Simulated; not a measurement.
**C₃H₈MgO₂: one molecule under many settings**

How do the results and run time of C₃H₈MgO₂ respond when the settings are drawn wide?

Program: an electronic-structure code, Gaussian basis. Level of theory: the settings change from run to run. These are calculated values, not measurements.

## 1. The geometry

The structure was relaxed beforehand with PBE0-D4 in a triple-zeta def2 set.

SMILES `CC(C)[O][Mg][OH]`, 14 atoms, charge 0, spin multiplicity 1.

Atoms are counted from 1 here; the program's logs count them from 0.

Bond lengths: C1–C2 1.521 Å, C1–H7 1.095 Å, C1–H8 1.092 Å, C1–H9 1.093 Å, C2–C3 1.521 Å, C2–O4 1.382 Å, C2–H10 1.103 Å, C3–H11 1.095 Å, C3–H12 1.093 Å, C3–H13 1.092 Å, O4–Mg5 1.761 Å, Mg5–O6 1.765 Å, O6–H14 0.948 Å. Angles: C2–C1–H7 110.0°, C2–C1–H8 110.3°, C2–C1–H9 111.5°, H7–C1–H8 108.3°, H7–C1–H9 108.3°, H8–C1–H9 108.3°, C1–C2–C3 111.2°, C1–C2–O4 110.7°, C1–C2–H10 107.6°, C3–C2–O4 110.7°, C3–C2–H10 107.6°, O4–C2–H10 108.9°, C2–C3–H11 110.0°, C2–C3–H12 111.5°, C2–C3–H13 110.3°, H11–C3–H12 108.3°, H11–C3–H13 108.3°, H12–C3–H13 108.3° and more.

## 2. PBEsol/STO-3G

Options: D3(BJ) with three-body dispersion.

Input file in.yaml:

```yaml
crystal:
  periodic: [false, false, false]
  atoms:
    - {symbol: C, position_ang: [-0.397417, -0.036553, 1.725226]}
    - {symbol: C, position_ang: [0.085109, -0.703275, 0.446359]}
    - {symbol: C, position_ang: [1.602444, -0.672450, 0.348738]}
    - {symbol: O, position_ang: [-0.487675, -0.106324, -0.661108]}
    - {symbol: Mg, position_ang: [-1.090166, 0.852962, -2.009364]}
    - {symbol: O, position_ang: [-1.638076, 1.820339, -3.380231]}
    - {symbol: H, position_ang: [-0.084560, 1.012224, 1.742176]}
    - {symbol: H, position_ang: [-1.487780, -0.070366, 1.782622]}
    - {symbol: H, position_ang: [0.009225, -0.530239, 2.612121]}
    - {symbol: H, position_ang: [-0.226214, -1.761209, 0.482797]}
    - {symbol: H, position_ang: [1.956344, 0.363285, 0.337291]}
    - {symbol: H, position_ang: [2.068614, -1.184861, 1.194780]}
    - {symbol: H, position_ang: [1.933384, -1.158361, -0.571966]}
    - {symbol: H, position_ang: [-2.256131, 2.145629, -4.020543]}
basis:
  gaussian: {orbitals: STO-3G}
hamiltonian: {xc: {name: PBEsol}, dispersion: d3bjatm}
output: {forces: true}
```

Run with:

```sh
dft run in.yaml --threads 4 --pin off --events-out ev --progress --plain --max-ram 11315MiB
```

The program printed:

```text
Functional definition: PBEsol
  name "PBEsol"
  cite "Perdew et al., Phys. Rev. Lett. 100, 136406 (2008) doi:10.1103/PhysRevLett.100.136406"
  cite "Perdew, Burke & Ernzerhof, Phys. Rev. Lett. 77, 3865 (1996) doi:10.1103/PhysRevLett.77.3865"
  parent pbesol
  exchange = pbesol_x
  correlation = pbesol_c
559 factors; integrals over basis functions are off by at most 1.4e-4 eV
mean field evaluation 1: about -12558.9826 eV, gradient 3.9e1 eV
mean field evaluation 2: about -12521.4610 eV, gradient 1.2e2 eV
mean field evaluation 4: about -12563.5399 eV, gradient 9.5e0 eV
mean field evaluation 8: about -12563.6878 eV, gradient 1.5e-1 eV
mean field -12563.68786502 eV, -461.7070130659 hartree, gradient 5.5e-5 eV, S^2 0.000000; 0 other end points of the search recorded, 0 dependent functions left out
the calculation of the forces begins
reference -12563.68789487 eV, -461.7070141630 hartree; 27, 27 occupied and 15, 15 virtual orbitals, 559 factors
Total energy: -12563.79401289 eV, -461.7109139282 hartree
Atom 0 at    -0.397417    -0.036553     1.725226 Å, force    -0.132663     0.457609     1.382176 eV/Å
Atom 1 at     0.085109    -0.703275     0.446359 Å, force    -1.186416     0.675363    -2.129017 eV/Å
Atom 2 at     1.602444    -0.672450     0.348738 Å, force     1.429832    -0.047447     0.321460 eV/Å
Atom 3 at    -0.487675    -0.106324    -0.661108 Å, force    -1.284010     1.209925    -2.443581 eV/Å
Atom 4 at    -1.090166     0.852962    -2.009364 Å, force    -0.515912     0.130540    -0.168847 eV/Å
Atom 5 at    -1.638076     1.820339    -3.380231 Å, force     4.281966    -1.952308     4.070842 eV/Å
Atom 6 at    -0.084560     1.012224     1.742176 Å, force     0.100154     0.385811     0.050638 eV/Å
Atom 7 at    -1.487780    -0.070366     1.782622 Å, force    -0.468365    -0.018990     0.032065 eV/Å
Atom 8 at     0.009225    -0.530239     2.612121 Å, force     0.137952    -0.164981     0.440061 eV/Å
Atom 9 at    -0.226214    -1.761209     0.482797 Å, force    -0.110156    -1.210397     0.399820 eV/Å
Atom 10 at     1.956344     0.363285     0.337291 Å, force     0.172232     0.363304     0.001054 eV/Å
Atom 11 at     2.068614    -1.184861     1.194780 Å, force     0.285640    -0.209551     0.341000 eV/Å
Atom 12 at     1.933384    -1.158361    -0.571966 Å, force     0.147695    -0.216160    -0.391721 eV/Å
Atom 13 at    -2.256131     2.145629    -4.020543 Å, force    -2.857950     0.597281    -1.905950 eV/Å
Dipole moment:    -0.187951     0.096236    -0.194093 e Å
```

It took 0.65 s on 4 threads of Arm Neoverse V2, shared host.

Largest force 6.222 eV/Å, dipole 1.38 D.

## 3. r2SCANh/def2-SVP

Options: D3(BJ) with three-body dispersion, high accuracy.

Edit in.yaml of step 2 so:

```diff
@@ -18,4 +18,4 @@
 basis:
-  gaussian: {orbitals: STO-3G}
-hamiltonian: {xc: {name: PBEsol}, dispersion: d3bjatm}
-output: {forces: true}
+  gaussian: {orbitals: def2-SVP}
+hamiltonian: {xc: {name: r2SCANh}, dispersion: d3bjatm}
+accuracy: high
```

Launched as before.

The program printed:

```text
Functional definition: r2SCANh
  name "r2SCANh"
  cite "Bursch, Neugebauer, Ehlert & Grimme, J. Chem. Phys. 156, 134105 (2022) doi:10.1063/5.0086040"
  cite "Furness, Kaplan, Ning, Perdew & Sun, J. Phys. Chem. Lett. 11, 8208 (2020) doi:10.1021/acs.jpclett.0c02405"
  cite "Furness, Kaplan, Ning, Perdew & Sun, J. Phys. Chem. Lett. 11, 9248 (2020) doi:10.1021/acs.jpclett.0c03077"
  parent r2scan
  parameter a = 0.1
  parameter k0 = 0.174
  parameter k1 = 0.065
  parameter a1 = 4.9479
  exchange = (1 - a)*r2scan_x(k0 = k0, k1 = k1, a1 = a1) + a*exact_x
  correlation = r2scan_c
3033 factors; integrals over basis functions are off by at most 3.8e-9 eV
mean field evaluation 1: about -12753.4036 eV, gradient 8.8e1 eV
mean field evaluation 2: about -12704.8937 eV, gradient 1.7e2 eV
mean field evaluation 4: about -12769.3957 eV, gradient 9.4e0 eV
mean field evaluation 8: about -12769.7470 eV, gradient 9.8e-1 eV
mean field evaluation 16: about -12769.7490 eV, gradient 1.2e-4 eV
mean field -12769.74903255 eV, -469.2796212994 hartree, gradient 6.8e-8 eV, S^2 0.000000; 0 other end points of the search recorded, 0 dependent functions left out
reference -12769.74903363 eV, -469.2796213391 hartree; 27, 27 occupied and 101, 101 virtual orbitals, 3033 factors
Total energy: -12769.82876964 eV, -469.2825515833 hartree
```

Run time: 7.5 s. Hardware: 4 threads of Arm Neoverse V2, shared host; peak memory 0.74 GiB.

## 4. revPBE0/cc-pVDZ

Options: relativity set to scalar, high accuracy, the search for lower states set to off.

Edit in.yaml of step 3 so:

```diff
@@ -18,4 +18,5 @@
 basis:
-  gaussian: {orbitals: def2-SVP}
-hamiltonian: {xc: {name: r2SCANh}, dispersion: d3bjatm}
+  gaussian: {orbitals: cc-pVDZ}
+hamiltonian: {xc: {name: revPBE0}, pseudopotentials: {relativity: scalar}}
 accuracy: high
+scf: {lower_state_search: off}
```

The command is unchanged.

The program printed:

```text
Functional definition: revPBE0
  name "revPBE0"
  cite "Zhang & Yang, Phys. Rev. Lett. 80, 890 (1998) doi:10.1103/PhysRevLett.80.890"
  cite "Adamo & Barone, J. Chem. Phys. 110, 6158 (1999) doi:10.1063/1.478522"
  cite "Perdew, Burke & Ernzerhof, Phys. Rev. Lett. 77, 3865 (1996) doi:10.1103/PhysRevLett.77.3865"
  parameter a = 0.25
  parameter kappa = 1.245
  parameter beta = 0.06672455060314922
  exchange = (1 - a)*pbe_x(kappa = kappa, mu = beta*pi^2/3) + a*exact_x
  correlation = pbe_c(beta = beta)
these checks for a lower state are left out or cut short: stability, starts, cluster_reference, orbital_swaps, neighbouring_geometries, increment
3055 factors; integrals over basis functions are off by at most 3.8e-9 eV
mean field evaluation 1: about -12774.6979 eV, gradient 8.3e1 eV
mean field evaluation 2: about -12741.5879 eV, gradient 1.5e2 eV
mean field evaluation 4: about -12788.7420 eV, gradient 7.0e0 eV
mean field evaluation 8: about -12789.2191 eV, gradient 5.6e-1 eV
mean field evaluation 16: about -12789.2196 eV, gradient 1.0e-4 eV
mean field -12789.21955848 eV, -469.9951499299 hartree, gradient 7.6e-8 eV, S^2 0.000000; 0 other end points of the search recorded, 0 dependent functions left out
reference -12789.21956356 eV, -469.9951501166 hartree; 27, 27 occupied and 101, 101 virtual orbitals, 3055 factors
Total energy: -12789.21956356 eV, -469.9951501166 hartree
Relativity: scalar
Checks for a lower state left out: stability, starts, cluster_reference, orbital_swaps, neighbouring_geometries, increment
```

Run time: 3.6 s. Hardware: 4 threads of Arm Neoverse V2, shared host; peak memory 0.54 GiB.

## 5. PBEsol/6-31++G**

This run has unrestricted orbitals, D3(BJ) dispersion, high accuracy.

Edit in.yaml of step 4 so:

```diff
@@ -18,5 +18,6 @@
 basis:
-  gaussian: {orbitals: cc-pVDZ}
-hamiltonian: {xc: {name: revPBE0}, pseudopotentials: {relativity: scalar}}
+  gaussian: {orbitals: "6-31++G**"}
+magnetization: {spin_polarized: true, initial_magnetization: 0}
+hamiltonian: {xc: {name: PBEsol}, dispersion: d3bj}
 accuracy: high
-scf: {lower_state_search: off}
+output: {forces: true}
```

Launched as before.

The program printed:

```text
Functional definition: PBEsol
  name "PBEsol"
  cite "Perdew et al., Phys. Rev. Lett. 100, 136406 (2008) doi:10.1103/PhysRevLett.100.136406"
  cite "Perdew, Burke & Ernzerhof, Phys. Rev. Lett. 77, 3865 (1996) doi:10.1103/PhysRevLett.77.3865"
  parent pbesol
  exchange = pbesol_x
  correlation = pbesol_c
3493 factors; integrals over basis functions are off by at most 8.6e-9 eV
mean field evaluation 1: about -12701.7526 eV, gradient 8.1e1 eV
mean field evaluation 2: about -12449.2841 eV, gradient 2.0e2 eV
mean field evaluation 4: about -12728.2945 eV, gradient 2.2e1 eV
mean field evaluation 8: about -12730.2959 eV, gradient 2.7e-1 eV
mean field evaluation 16: about -12730.2920 eV, gradient 4.1e-5 eV
mean field -12730.29196173 eV, -467.8296006917 hartree, gradient 6.5e-8 eV, S^2 0.000000; 0 other end points of the search recorded, 0 dependent functions left out
the calculation of the forces begins
reference -12730.29197172 eV, -467.8296010588 hartree; 27, 27 occupied and 139, 139 virtual orbitals, 3493 factors
Total energy: -12730.39825935 eV, -467.8335070571 hartree
Atom 0 at    -0.397417    -0.036553     1.725226 Å, force     0.058103    -0.107013    -0.163557 eV/Å
Atom 1 at     0.085109    -0.703275     0.446359 Å, force     0.158912     0.143191     0.161539 eV/Å
Atom 2 at     1.602444    -0.672450     0.348738 Å, force    -0.202304    -0.024822     0.015871 eV/Å
Atom 3 at    -0.487675    -0.106324    -0.661108 Å, force    -0.009433    -0.120260     0.056858 eV/Å
Atom 4 at    -1.090166     0.852962    -2.009364 Å, force     0.004499    -0.028101     0.056773 eV/Å
Atom 5 at    -1.638076     1.820339    -3.380231 Å, force     0.348622     0.062512     0.068099 eV/Å
Atom 6 at    -0.084560     1.012224     1.742176 Å, force     0.125317     0.410910    -0.000749 eV/Å
Atom 7 at    -1.487780    -0.070366     1.782622 Å, force    -0.424954    -0.006629     0.025185 eV/Å
Atom 8 at     0.009225    -0.530239     2.612121 Å, force     0.156350    -0.190255     0.353803 eV/Å
Atom 9 at    -0.226214    -1.761209     0.482797 Å, force    -0.134575    -0.435382     0.005692 eV/Å
Atom 10 at     1.956344     0.363285     0.337291 Å, force     0.131408     0.408952    -0.004839 eV/Å
Atom 11 at     2.068614    -1.184861     1.194780 Å, force     0.190584    -0.200946     0.330525 eV/Å
Atom 12 at     1.933384    -1.158361    -0.571966 Å, force     0.134523    -0.184652    -0.359504 eV/Å
Atom 13 at    -2.256131     2.145629    -4.020543 Å, force    -0.537051     0.272496    -0.545696 eV/Å
Dipole moment:    -0.148100    -0.031069    -0.025696 e Å
```

Run time: 12 s. Hardware: 4 threads of Arm Neoverse V2, shared host; peak memory 0.86 GiB.

Largest force 0.813 eV/Å, dipole 0.74 D, ⟨S²⟩ 0.000.

## 6. SVWN5/def2-TZVPD

Edit in.yaml of step 5 so:

```diff
@@ -18,6 +18,3 @@
 basis:
-  gaussian: {orbitals: "6-31++G**"}
-magnetization: {spin_polarized: true, initial_magnetization: 0}
-hamiltonian: {xc: {name: PBEsol}, dispersion: d3bj}
-accuracy: high
-output: {forces: true}
+  gaussian: {orbitals: def2-TZVPD}
+hamiltonian: {xc: {name: SVWN5}}
```

Launched as before.

The program printed:

```text
Functional definition: SVWN5
  name "SVWN5"
  cite "Dirac, Proc. Camb. Phil. Soc. 26, 376 (1930) doi:10.1017/S0305004100016108"
  cite "Slater, Phys. Rev. 81, 385 (1951) doi:10.1103/PhysRev.81.385"
  cite "Vosko, Wilk & Nusair, Can. J. Phys. 58, 1200 (1980) doi:10.1139/p80-159"
  exchange = slater_x
  correlation = vwn5_c
1606 factors; their error is unknown
mean field evaluation 1: about -12671.5093 eV, gradient 1.2e2 eV
mean field evaluation 2: about -12464.3675 eV, gradient 2.8e2 eV
mean field evaluation 4: about -12697.8702 eV, gradient 3.5e1 eV
mean field evaluation 8: about -12700.1605 eV, gradient 4.5e-1 eV
mean field evaluation 16: about -12700.1056 eV, gradient 1.4e-3 eV
mean field -12700.10557131 eV, -466.7202713047 hartree, gradient 6.5e-5 eV, S^2 0.000000; 0 other end points of the search recorded, 0 dependent functions left out
reference -12700.10563418 eV, -466.7202736152 hartree; 27, 27 occupied and 271, 271 virtual orbitals, 1606 factors
Total energy: -12700.10563418 eV, -466.7202736152 hartree
```

Run time: 1.9 s. Hardware: 4 threads of Arm Neoverse V2, shared host; peak memory 0.45 GiB.

## 7. B3LYP5/cc-pVTZ

Options: atoms shaken by 0.08 Å.

Input file in.yaml:

```yaml
crystal:
  periodic: [false, false, false]
  atoms:
    - {symbol: C, position_ang: [-0.248978, -0.053557, 1.699467]}
    - {symbol: C, position_ang: [0.144976, -0.625432, 0.524760]}
    - {symbol: C, position_ang: [1.601934, -0.743880, 0.245551]}
    - {symbol: O, position_ang: [-0.509515, -0.106999, -0.630013]}
    - {symbol: Mg, position_ang: [-1.173870, 0.724600, -1.908068]}
    - {symbol: O, position_ang: [-1.599705, 1.809244, -3.238460]}
    - {symbol: H, position_ang: [-0.132177, 1.168679, 1.605016]}
    - {symbol: H, position_ang: [-1.493887, -0.171295, 1.818565]}
    - {symbol: H, position_ang: [0.075312, -0.391441, 2.609722]}
    - {symbol: H, position_ang: [-0.279967, -1.895174, 0.605553]}
    - {symbol: H, position_ang: [1.956408, 0.292196, 0.328068]}
    - {symbol: H, position_ang: [2.259216, -1.138283, 1.095801]}
    - {symbol: H, position_ang: [1.897906, -1.072147, -0.664358]}
    - {symbol: H, position_ang: [-2.231706, 2.153344, -4.055698]}
basis:
  gaussian: {orbitals: cc-pVTZ}
hamiltonian: {xc: {name: B3LYP5}}
```

Launched as before.

The program printed:

```text
Functional definition: B3LYP5
  name "B3LYP5"
  cite "Stephens, Devlin, Chabalowski & Frisch, J. Phys. Chem. 98, 11623 (1994) doi:10.1021/j100096a001"
  cite "Becke, Phys. Rev. A 38, 3098 (1988) doi:10.1103/PhysRevA.38.3098"
  cite "Lee, Yang & Parr, Phys. Rev. B 37, 785 (1988) doi:10.1103/PhysRevB.37.785"
  cite "Vosko, Wilk & Nusair, Can. J. Phys. 58, 1200 (1980) doi:10.1139/p80-159"
  parameter a0 = 0.2
  parameter ax = 0.72
  parameter ac = 0.81
  exchange = (1 - a0 - ax)*slater_x + ax*b88_x + a0*exact_x
  correlation = (1 - ac)*vwn5_c + ac*lyp_c
1580 factors; their error is unknown
mean field evaluation 1: about -12756.4999 eV, gradient 1.1e2 eV
mean field evaluation 2: about -12667.8533 eV, gradient 2.1e2 eV
mean field evaluation 4: about -12777.3992 eV, gradient 1.7e1 eV
mean field evaluation 8: about -12778.0014 eV, gradient 2.0e-1 eV
mean field evaluation 16: about -12778.0399 eV, gradient 3.0e-4 eV
mean field -12778.03992809 eV, -469.5843060909 hartree, gradient 5.9e-5 eV, S^2 0.000000; 0 other end points of the search recorded, 0 dependent functions left out
reference -12778.04026878 eV, -469.5843186110 hartree; 27, 27 occupied and 269, 269 virtual orbitals, 1580 factors
Total energy: -12778.04026878 eV, -469.5843186110 hartree
```

Wall time 3.5 s (4 threads of Arm Neoverse V2, shared host); peak memory 0.64 GiB.

## 8. CAM-B3LYP/6-31G

This run has density fitting with def2-universal-jkfit, D4 dispersion.

Input file in.yaml:

```yaml
crystal:
  periodic: [false, false, false]
  atoms:
    - {symbol: C, position_ang: [-0.397417, -0.036553, 1.725226]}
    - {symbol: C, position_ang: [0.085109, -0.703275, 0.446359]}
    - {symbol: C, position_ang: [1.602444, -0.672450, 0.348738]}
    - {symbol: O, position_ang: [-0.487675, -0.106324, -0.661108]}
    - {symbol: Mg, position_ang: [-1.090166, 0.852962, -2.009364]}
    - {symbol: O, position_ang: [-1.638076, 1.820339, -3.380231]}
    - {symbol: H, position_ang: [-0.084560, 1.012224, 1.742176]}
    - {symbol: H, position_ang: [-1.487780, -0.070366, 1.782622]}
    - {symbol: H, position_ang: [0.009225, -0.530239, 2.612121]}
    - {symbol: H, position_ang: [-0.226214, -1.761209, 0.482797]}
    - {symbol: H, position_ang: [1.956344, 0.363285, 0.337291]}
    - {symbol: H, position_ang: [2.068614, -1.184861, 1.194780]}
    - {symbol: H, position_ang: [1.933384, -1.158361, -0.571966]}
    - {symbol: H, position_ang: [-2.256131, 2.145629, -4.020543]}
basis:
  gaussian: {orbitals: 6-31G, fitting: {mean_field: def2-universal-jkfit}}
hamiltonian: {xc: {name: CAM-B3LYP}, dispersion: d4}
output: {forces: true}
```

Same command.

The program printed:

```text
Functional definition: CAM-B3LYP
  name "CAM-B3LYP"
  cite "Yanai, Tew & Handy, Chem. Phys. Lett. 393, 51 (2004) doi:10.1016/j.cplett.2004.06.011"
  cite "Iikura, Tsuneda, Yanai & Hirao, J. Chem. Phys. 115, 3540 (2001) doi:10.1063/1.1383587"
  cite "Becke, Phys. Rev. A 38, 3098 (1988) doi:10.1103/PhysRevA.38.3098"
  cite "Lee, Yang & Parr, Phys. Rev. B 37, 785 (1988) doi:10.1103/PhysRevB.37.785"
  cite "Vosko, Wilk & Nusair, Can. J. Phys. 58, 1200 (1980) doi:10.1139/p80-159"
  parameter alpha = 0.19
  parameter beta = 0.46
  parameter omega = 0.33/bohr
  parameter ac = 0.81
  # Exact exchange under (alpha + beta erf(omega r))/r, Becke's under what is left of 1/r.
  exchange = (1 - alpha - beta)*b88_x + beta*b88_x_sr(omega) + alpha*exact_x + beta*exact_x_lr(omega)
  correlation = (1 - ac)*vwn5_c + ac*lyp_c
635 factors; integrals over basis functions are off by at most 4.1e-2 eV
635 factors; integrals over basis functions are off by at most 5.0e-5 eV
mean field evaluation 1: about -12764.5023 eV, gradient 7.8e1 eV
mean field evaluation 2: about -12752.8882 eV, gradient 1.1e2 eV
mean field evaluation 4: about -12776.3812 eV, gradient 3.3e0 eV
mean field evaluation 8: about -12776.4098 eV, gradient 3.2e-2 eV
mean field -12776.40982448 eV, -469.5244008882 hartree, gradient 1.6e-5 eV, S^2 0.000000; 0 other end points of the search recorded, 0 dependent functions left out
the calculation of the forces begins
reference -12776.40996897 eV, -469.5244061981 hartree; 27, 27 occupied and 47, 47 virtual orbitals, 635 factors
Total energy: -12776.62262114 eV, -469.5322210209 hartree
Atom 0 at    -0.397417    -0.036553     1.725226 Å, force    -0.081540     0.100563     0.204252 eV/Å
Atom 1 at     0.085109    -0.703275     0.446359 Å, force     0.196121    -0.593883     0.561627 eV/Å
Atom 2 at     1.602444    -0.672450     0.348738 Å, force     0.241455    -0.001713    -0.018442 eV/Å
Atom 3 at    -0.487675    -0.106324    -0.661108 Å, force    -0.435259     0.573291    -0.903070 eV/Å
Atom 4 at    -1.090166     0.852962    -2.009364 Å, force     0.072720     0.079465    -0.060527 eV/Å
Atom 5 at    -1.638076     1.820339    -3.380231 Å, force     0.142601    -0.421763     0.551720 eV/Å
Atom 6 at    -0.084560     1.012224     1.742176 Å, force     0.012900     0.058695    -0.016316 eV/Å
Atom 7 at    -1.487780    -0.070366     1.782622 Å, force    -0.060273     0.004987    -0.012872 eV/Å
Atom 8 at     0.009225    -0.530239     2.612121 Å, force     0.019161    -0.019759     0.052213 eV/Å
Atom 9 at    -0.226214    -1.761209     0.482797 Å, force    -0.005732    -0.038881     0.010209 eV/Å
Atom 10 at     1.956344     0.363285     0.337291 Å, force     0.006403     0.060466    -0.011012 eV/Å
Atom 11 at     2.068614    -1.184861     1.194780 Å, force     0.032147    -0.024138     0.043079 eV/Å
Atom 12 at     1.933384    -1.158361    -0.571966 Å, force     0.007871    -0.016588    -0.058232 eV/Å
Atom 13 at    -2.256131     2.145629    -4.020543 Å, force    -0.148575     0.239257    -0.342629 eV/Å
Dipole moment:    -0.192048    -0.006626    -0.045273 e Å
```

Run time: 1.1 s. Hardware: 4 threads of Arm Neoverse V2, shared host.

Largest force 1.155 eV/Å, dipole 0.95 D.

(Continued in part 2 of 2.)
